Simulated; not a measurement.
**ZrTaC2 under changes of volume**

One of the cells (12.005 Å³/atom); the others are scaled copies at fixed shape and fractional positions:

```
Ta Zr C
1.0
     1.61628    0.93316    5.30647
    -1.61628    0.93316    5.30647
     0.00000   -1.86631    5.30647
Ta Zr C
1 1 2
Direct
  0.50000 0.50000 0.50000
  0.00000 0.00000 0.00000
  0.24528 0.24528 0.24528
  0.75472 0.75472 0.75472
```

The cell comes from a database or a generator and needn't be the stable form of this composition.

* Program: an electronic-structure code
* Functional: r2SCAN
* Potentials or basis: built-in PAW
* Cutoff: 500 eV (not typed: the program's choice for these potentials)
* k mesh: 10 × 10 × 10
* Occupations: fermi-dirac, width 0.05 eV
* Spin: no spin polarisation

| volume (Å³/atom) | energy over the lowest point (meV/atom) | pressure (GPa) | largest force (eV/Å) |
| --- | --- | --- | --- |
| 11.285 | 40.00 | 19.3 | 0.071 |
| 11.525 | 16.64 | 12.0 | 0.029 |
| 11.765 | 3.64 | 5.5 | 0.009 |
| 12.005 | 0.00 | -0.5 | 0.045 |
| 12.245 | 4.81 | -5.8 | 0.078 |
| 12.485 | ? | ? | ? |
| 12.725 | 36.59 | -15.0 | 0.136 |

Q: What does the run at 12.485 Å³/atom give?

A: Energy over the lowest point 17.25 meV/atom; pressure -10.7 GPa; largest force 0.108 eV/Å.

Worked out: A Birch-Murnaghan fit of order 3 (a polynomial in V^(-2/3)) to the other rows has its minimum at 11.98 Å³/atom with B0 = V·E''(V) = 284 GPa and B' = 4.1 at fixed shape and positions, which overstates the stiffness. It gives 17.25 meV/atom at 12.485 Å³/atom, against the run's 17.25, and -dE/dV = -10.7 GPa, against -10.7.

Energies are extrapolated to zero smearing.

Caveats: the PAW data sets come from PBE, with cores solved anew for the run's functional, which leaves a small shift of forces and pressure.

Cost: 7 timed runs behind this (r2SCAN single point; inputs of 4 atoms) took 7.6 to 13 s of wall time each (median 9.6 s), on 2 threads of Arm Neoverse V2. Launch command: `dft run input.yaml --threads 2 --pin off --max-ram 5632MiB --backend cpu --events-out ev --progress --plain --runs-dir out`. The hosts were shared, so the times are rough. The program was a development build.
